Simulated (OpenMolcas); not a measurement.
# Ni⁴⁺ among point charges: CASSCF and CASPT2 levels and susceptibility

How does a field of 3 point charges split the states of Ni⁴⁺, and what χT follows?

The numbers are computed with OpenMolcas 26.06 (state-averaged CASSCF and CASPT2, spin-orbit coupling by RASSI with atomic mean-field integrals), except any that are marked as measured or tabulated.

### 1 The atom as given

- Species: Ni⁴⁺ (nickel, Z = 28, 24 electrons)
- Basis: ANO-RCC-VDZP [5s4p2d1f], 34 functions
- Scalar Hamiltonian: DKH2, point nucleus
- Inactive shells: 1s 2s 2p 3s 3p
- Active space: 6 electrons in 5 orbitals (3d)
- Some configurations of this space: 3d⁶
- Orbitals: optimised for each spin and parity, averaged over all roots

Outer shells as boxes (Hund's rule):

3d6
```
3d [↑↓][↑ ][↑ ][↑ ][↑ ]
```

The ion sits among 3 point charges of -2 e arranged as a planar triangle (D3h), 2.01 Å from the ion.

The work runs as a chain of OpenMolcas steps in one folder; each step below is one input file. Labels, J, g values, rates, χT and fits are worked out afterwards by a script from the matrices that RASSI stores.

### 2 GATEWAY and SEWARD: basis and integrals

Contents of a.inp:

```
&GATEWAY
Coord
1

Ni 0.0 0.0 0.0
Basis=ANO-RCC-VDZP
Group=NoSym
NoMove
AngMom=0.0 0.0 0.0
AMFI
XField
3 Angstrom 0
2.010000 0.000000 0.000000 -2.000000
-1.005000 1.740711 0.000000 -2.000000
-1.005000 -1.740711 0.000000 -2.000000
&SEWARD
```

Launch:

```sh
$ OMP_NUM_THREADS=1 MOLCAS_MEM=1689 MOLCAS_PROJECT=a pymolcas a.inp > a.log
```

What it wrote:

```text
Basis set label: NI.ANO-RCC...5S4P2D1F.

      Electronic valence basis set:
      ------------------
      Associated Effective Charge  28.000000 au
      Associated Actual Charge     28.000000 au
      Nuclear Model: Point charge

      Shell  nPrim  nBasis  Cartesian Spherical Contaminant
         s      21       5        X
         p      15       4        X
         d      10       2                 X
         f       6       1                 X
                  Relativistic Douglas-Kroll-Hess integrals:
                    - DKH order of Hamiltonian: 2
                    - DKH order of Properties : 0
                  Atomic mean-field integrals
```

### 3 CASSCF: quintets, 5 roots

Contents of a.inp:

```
&RASSCF
FileOrb=start.orb
Symmetry=1
Spin=5
nActEl=6 0 0
Inactive=9
Ras2=5
CIRoot=5 5 1
SDav=5
CIMx=300
Iter=120 100
PrWF=0.3
OrbListing=Nothing
MaxOrb=0
>>> COPY $Project.JobIph JOB001
```

Launch:

```sh
$ OMP_NUM_THREADS=1 MOLCAS_MEM=1689 MOLCAS_PROJECT=a pymolcas a.inp > a.log
```

start.orb holds the contracted functions of the basis, ordered by shell, or the orbitals of the step before.

What it wrote (excerpt; [...] marks lines left out):

```text
[...]
      Number of active orbitals                  5
[...]
      Spin quantum number                      2.0
[...]
      Active orbitals                            5
[...]
      Number of CSFs                             5
      Number of root(s) required                 5
[...]
      Convergence after  8 iterations
[...]
      Natural orbitals and occupation numbers for root  1
      sym 1:   1.000000   2.000000   1.000000   1.000000   1.000000
      Natural orbitals and occupation numbers for root  2
      sym 1:   1.000000   1.000000   1.000000   2.000000   1.000000
      Natural orbitals and occupation numbers for root  3
      sym 1:   1.000000   2.000000   1.000000   1.000000   1.000000
::    RASSCF root number  1 Total energy:  -1521.33677333
::    RASSCF root number  2 Total energy:  -1521.33138718
::    RASSCF root number  3 Total energy:  -1521.33138718
::    RASSCF root number  4 Total energy:  -1521.30728422
::    RASSCF root number  5 Total energy:  -1521.30728422
```

### 4 Reference wave functions, triplets, 45 roots

Contents of a.inp:

```
&RASSCF
FileOrb=start.orb
Symmetry=1
Spin=3
nActEl=6 0 0
Inactive=9
Ras2=5
CIRoot=45 45 1
SDav=45
CIMx=300
Iter=120 100
PrWF=0.3
OrbListing=Nothing
MaxOrb=0
>>> COPY $Project.JobIph JOB002
```

What it wrote (excerpt; [...] marks lines left out):

```text
[...]
      Number of active orbitals                  5
[...]
      Spin quantum number                      1.0
[...]
      Active orbitals                            5
[...]
      Number of CSFs                            45
      Number of root(s) required                45
[...]
      Convergence after  7 iterations
[...]
      Natural orbitals and occupation numbers for root  1
      sym 1:   1.000000   1.500000   1.000180   1.500000   0.999820
      Natural orbitals and occupation numbers for root  2
      sym 1:   1.000000   1.500000   0.999820   1.500000   1.000180
      Natural orbitals and occupation numbers for root  3
      sym 1:   1.000023   1.860494   1.069753   0.999977   1.069753
::    RASSCF root number  1 Total energy:  -1521.19785340
::    RASSCF root number  2 Total energy:  -1521.19785340
::    RASSCF root number  3 Total energy:  -1521.19655190
[...]
::    RASSCF root number 27 Total energy:  -1521.15145831
::    RASSCF root number 28 Total energy:  -1521.15145330
::    RASSCF root number 29 Total energy:  -1521.14879466
::    RASSCF root number 30 Total energy:  -1521.14879466
```

### 5 CASSCF: singlets, 50 roots

Contents of a.inp:

```
&RASSCF
FileOrb=start.orb
Symmetry=1
Spin=1
nActEl=6 0 0
Inactive=9
Ras2=5
CIRoot=50 50 1
SDav=50
CIMx=300
Iter=120 100
PrWF=0.3
OrbListing=Nothing
MaxOrb=0
>>> COPY $Project.JobIph JOB003
```

What it wrote (excerpt; [...] marks lines left out):

```text
[...]
      Number of active orbitals                  5
[...]
      Spin quantum number                      0.0
[...]
      Active orbitals                            5
[...]
      Number of CSFs                            50
      Number of root(s) required                50
[...]
      Convergence after  7 iterations
[...]
      Natural orbitals and occupation numbers for root  1
      sym 1:   1.000000   2.000000   1.000000   1.000000   1.000000
      Natural orbitals and occupation numbers for root  2
      sym 1:   1.000000   2.000000   1.000000   1.000000   1.000000
      Natural orbitals and occupation numbers for root  3
      sym 1:   1.000259   1.500000   1.000000   1.500000   0.999741
::    RASSCF root number  1 Total energy:  -1521.13845513
::    RASSCF root number  2 Total energy:  -1521.13845513
::    RASSCF root number  3 Total energy:  -1521.13306745
[...]
::    RASSCF root number 27 Total energy:  -1521.05956441
::    RASSCF root number 28 Total energy:  -1521.04570812
::    RASSCF root number 29 Total energy:  -1521.04207143
::    RASSCF root number 30 Total energy:  -1521.04206489
```

### 6 RASSI: spin-orbit coupling between the states

Contents of a.inp:

```
&RASSI
NrOfJobIphs=3 5 45 50
1 2 3 4 5
1 2 3 4 5 6 7 8 9 10 11 12 13 14 15 16 17 18 19 20 21 22 23 24 25 26 27
28 29 30 31 32 33 34 35 36 37 38 39 40 41 42 43 44 45
1 2 3 4 5 6 7 8 9 10 11 12 13 14 15 16 17 18 19 20 21 22 23 24 25 26 27
28 29 30 31 32 33 34 35 36 37 38 39 40 41 42 43 44 45 46 47 48 49 50
IphNames
JOB001
JOB002
JOB003
EJob
SpinOrbit
DIPRint=1.0
SOCoupling=1000.0
Subsets=2
Property=9
'ANGMOM' 1 'ANGMOM' 2 'ANGMOM' 3 'MLTPL  1' 1 'MLTPL  1' 2 'MLTPL  1' 3
'AMFI' 1 'AMFI' 2 'AMFI' 3
SOProperty=3
'ANGMOM' 1 'ANGMOM' 2 'ANGMOM' 3
```

Launch:

```sh
$ OMP_NUM_THREADS=1 MOLCAS_MEM=1689 MOLCAS_PROJECT=a pymolcas a.inp > a.log
```

What it wrote:

```text
SPIN-FREE ENERGIES:
  (Shifted by EMIN (a.u.) =      -1521.3367733296)

 SF State       Relative EMIN(au)   Rel lowest level(eV)    D:o, cm**(-1)      L_eff

     1             0.0000000000        0.0000000000              0.0000         2.0
     2             0.0053861448        0.1465644675           1182.1222         2.0
     3             0.0053861448        0.1465644675           1182.1222         2.0
     4             0.0294891118        0.8024396124           6472.1120         2.0
     5             0.0294891118        0.8024396124           6472.1120         2.0
     6             0.1389199258        3.7802037573          30489.3995         5.0
     7             0.1389199258        3.7802037573          30489.3995         5.0
     8             0.1402214271        3.8156194115          30775.0460         4.9
     9             0.1402214271        3.8156194115          30775.0460         4.9
    10             0.1412213762        3.8428294139          30994.5095         4.9
    11             0.1412222527        3.8428532656          30994.7019         4.9
    12             0.1436628117        3.9092642596          31530.3426         4.9
    13             0.1436628117        3.9092642596          31530.3426         4.9
    14             0.1459571554        3.9716965304          32033.8929         4.8
    15             0.1459571554        3.9716965304          32033.8929         4.8
    16             0.1465694694        3.9883584447          32168.2803         4.8
    17             0.1557510816        4.2382028405          34183.4112         2.2
    18             0.1557510816        4.2382028405          34183.4112         2.2
    19             0.1567006794        4.2640427111          34391.8238         2.1
    20             0.1605935555        4.3699732661          35246.2114         3.1
    21             0.1605935555        4.3699732661          35246.2114         3.1
    22             0.1660903256        4.5195480022          36452.6130         2.6
    23             0.1660903256        4.5195480022          36452.6130         2.6
    24             0.1664548945        4.5294684258          36532.6266         3.0
    25             0.1664670208        4.5297983997          36535.2880         3.0
    26             0.1694842734        4.6119020255          37197.4984         2.6
    27             0.1763612078        4.7990329453          38706.8111         3.9
    28             0.1803616459        4.9078904111          39584.8058         3.8
    29             0.1803616459        4.9078904111          39584.8058         3.8
    30             0.1835736451        4.9952933625          40289.7581         4.0
    31             0.1835736451        4.9952933625          40289.7581         4.0
    32             0.1853150148        5.0426784458          40671.9446         4.1
    33             0.1853200300        5.0428149157          40673.0453         4.1
    34             0.1879786709        5.1151602208          41256.5495         4.1
    35             0.1879786709        5.1151602208          41256.5495         4.1
    51             0.1983181947        5.3965129954          43525.8127         6.0
    52             0.1983181981        5.3965130894          43525.8134         6.0
    53             0.2037058749        5.5431192422          44708.2718         6.0
    54             0.2037058749        5.5431192422          44708.2718         6.0
    55             0.2084785478        5.6729902882          45755.7524         5.9
Eigenvalues of complex Hamiltonian:
   -----------------------------------
  (Shifted by EMIN (a.u.) =      -1521.3367733296)

 SO State       Relative EMIN(au)   Rel lowest level(eV)    D:o, cm**(-1)     J-value

     1            -0.0024747103        0.0000000000              0.0000         3.8
     2            -0.0022305084        0.0066450731             53.5961         3.7
     3            -0.0022305084        0.0066450727             53.5961         3.7
     4            -0.0014068964        0.0290566967            234.3581         3.0
     5            -0.0014068964        0.0290566967            234.3581         3.0
     6             0.0029322036        0.1471296225           1186.6804         2.3
     7             0.0029322035        0.1471296202           1186.6804         2.3
     8             0.0049316466        0.2015372394           1625.5075         2.1
     9             0.0049316466        0.2015372394           1625.5075         2.1
    10             0.0057164152        0.2228918807           1797.7443         2.6
    11             0.0057164152        0.2228918811           1797.7443         2.6
    12             0.0059780052        0.2300101063           1855.1566         2.8
    13             0.0078654289        0.2813695218           2269.3982         1.6
    14             0.0079863133        0.2846589557           2295.9293         1.5
    15             0.0079863133        0.2846589559           2295.9293         1.5
    16             0.0250530720        0.7490691185           6041.6499         1.6
    17             0.0250530720        0.7490691185           6041.6499         1.6
    18             0.0273409228        0.8113247097           6543.7751         2.1
    19             0.0273409383        0.8113251305           6543.7785         2.1
    20             0.0294338978        0.8682774606           7003.1300         2.2
    21             0.0294338978        0.8682774606           7003.1300         2.2
    22             0.0313766300        0.9211418979           7429.5105         2.0
    23             0.0313766300        0.9211418978           7429.5104         2.0
    24             0.0331989527        0.9707298231           7829.4640         1.4
    25             0.0331989574        0.9707299517           7829.4651         1.4
    26             0.1365958565        3.7843029097          30522.4614         2.0
    27             0.1365958566        3.7843029133          30522.4614         2.0
    28             0.1368232070        3.7904894323          30572.3591         3.3
    29             0.1368232070        3.7904894323          30572.3591         3.3
    30             0.1371973566        3.8006705621          30654.4754         4.0
    31             0.1371973566        3.8006705621          30654.4754         4.0
    32             0.1378688889        3.8189438875          30801.8597         4.5
    33             0.1378693130        3.8189554269          30801.9528         4.5
    34             0.1389606942        3.8486534225          31041.4833         4.6
    35             0.1389606942        3.8486534209          31041.4833         4.6
    36             0.1405833559        3.8928082963          31397.6164         3.0
    37             0.1405833559        3.8928082963          31397.6164         3.0
    38             0.1410643047        3.9058955804          31503.1724         2.2
    39             0.1410643047        3.9058955804          31503.1724         2.2
    40             0.1414268964        3.9157622029          31582.7521         4.8
    41             0.1414268964        3.9157622027          31582.7521         4.8
Weights of the five most important spin-orbit-free states for each spin-orbit state.

 SO State  Total energy (au)           Spin-free states, spin, and weights
 -------------------------------------------------------------------------------------------------------
    1        -0.002475       1 2.0  0.7983    2 2.0  0.0993    3 2.0  0.0993   19 1.0  0.0010   26 1.0  0.0004
    2        -0.002231       1 2.0  0.8013    3 2.0  0.1692    2 2.0  0.0266   19 1.0  0.0007   23 1.0  0.0005
    3        -0.002231       1 2.0  0.8013    2 2.0  0.1692    3 2.0  0.0266   19 1.0  0.0007   22 1.0  0.0005
    4        -0.001407       1 2.0  0.8194    3 2.0  0.0888    2 2.0  0.0888    4 2.0  0.0012   22 1.0  0.0005
    5        -0.001407       1 2.0  0.8194    2 2.0  0.0888    3 2.0  0.0888    5 2.0  0.0012   23 1.0  0.0005
    6         0.002932       3 2.0  0.4954    2 2.0  0.4954    5 2.0  0.0036    4 2.0  0.0036   20 1.0  0.0009
    7         0.002932       3 2.0  0.4954    2 2.0  0.4954    4 2.0  0.0036    5 2.0  0.0036   21 1.0  0.0009
    8         0.004932       3 2.0  0.4054    2 2.0  0.4054    1 2.0  0.1791    4 2.0  0.0043    5 2.0  0.0038
    9         0.004932       3 2.0  0.4054    2 2.0  0.4054    1 2.0  0.1791    5 2.0  0.0043    4 2.0  0.0038
   10         0.005716       3 2.0  0.8370    2 2.0  0.0864    1 2.0  0.0685    4 2.0  0.0032    5 2.0  0.0032
   11         0.005716       2 2.0  0.8370    3 2.0  0.0864    1 2.0  0.0685    5 2.0  0.0032    4 2.0  0.0032
   12         0.005978       2 2.0  0.4969    3 2.0  0.4969    5 2.0  0.0024    4 2.0  0.0024   18 1.0  0.0005
```

Time for these steps: 19 s (1 thread of Arm Neoverse V2, shared host).

States without spin-orbit coupling:

| state | degeneracy | E (cm-1) | free-ion L (%) |
| --- | --- | --- | --- |
| 5A1 | 1 | 0 | D (100) |
| 5E | 2 | 1182 | D (100) |
| 5E | 2 | 6472 | D (100) |
| 3E | 2 | 30489 | H (100) |
| 3E | 2 | 30775 | H (91) |
| triplet | 2 | 30995 | H (86) |
| 3E | 2 | 31530 | H (88) |
| 3E | 2 | 32034 | H (90) |
| 3A2 | 1 | 32168 | H (88) |
| 3E | 2 | 34183 | P (56) |
| 3A2 | 1 | 34392 | P (65) |
| 3E | 2 | 35246 | F (84) |
| 3E | 2 | 36453 | P (40) |
| 3A2 | 1 | 36533 | F (98) |
| 3A1 | 1 | 36535 | F (98) |
| 3A2 | 1 | 37197 | F (60) |
| 3A1 | 1 | 38707 | G (94) |
| 3E | 2 | 39585 | G (73) |
| 3E | 2 | 40290 | G (77) |
| 3A1 | 1 | 40672 | G (84) |
| 3A2 | 1 | 40673 | G (84) |
| 3E | 2 | 41257 | G (91) |
| singlet | 2 | 43526 | I (100) |
| 1E | 2 | 44708 | I (100) |

With spin-orbit coupling:

| E (cm-1) | Degeneracy | Label | 2S+1 | g |
| --- | --- | --- | --- | --- |
| 0.0 | 1 | A1 | 5 |  |
| 53.6 | 2 | E | 5 | 0.00 0.00 3.82 |
| 234.4 | 2 | E | 5 | 0.00 0.00 7.64 |
| 1187 | 2 |  | 5 | 0.00 0.00 9.99 |
| 1626 | 2 | E | 5 | 0.00 0.00 6.35 |
| 1798 | 2 | E | 5 | 0.00 0.00 2.82 |
| 1855 | 1 | A2 | 5 |  |
| 2269 | 1 | A1 | 5 |  |
| 2296 | 2 | E | 5 | 0.00 0.00 5.36 |
| 6042 | 2 | E | 5 | 0.00 0.00 12.00 |
| 6544 | 2 |  | 5 | 0.00 0.00 8.02 |
| 7003 | 2 | E | 5 | 0.00 0.00 4.02 |
| 7430 | 2 | E | 5 | 0.00 0.00 0.01 |
| 7829 | 2 |  | 5 | 0.00 0.00 3.99 |
| 30522 | 2 |  | 3 | 0.00 0.00 13.99 |
| 30572 | 2 | E | 3 | 0.00 0.00 10.81 |
| 30654 | 2 | E | 3 | 0.00 0.00 7.80 |
| 30802 | 1 | A2 | 3 |  |
| 30802 | 1 | A1 | 3 |  |
| 31041 | 2 | E | 3 | 0.00 0.00 2.38 |
| 31398 | 2 | E | 3 | 0.00 0.00 7.55 |
| 31503 | 2 | E | 3 | 0.00 0.00 11.20 |
| 31583 | 2 | E | 3 | 0.00 0.00 0.13 |
| 31642 | 1 | A1 | 3 |  |

The table of states holds 24 of 64 computed; the rest, higher up, is left out. Labels of spin-orbit levels are those of the rotation subgroup (D3 for D3h). Principal g values are given for doublets only; a zero marks a field direction without first-order Zeeman splitting.

Powder χT (cm³ K/mol): 0.26 at 2 K, 0.66 at 5 K, 1.31 at 10 K, 2.49 at 20 K, 3.97 at 50 K, 4.46 at 100 K, 4.62 at 150 K, 4.69 at 200 K, 4.73 at 250 K, 4.76 at 300 K.

[end of part 1 of 2]
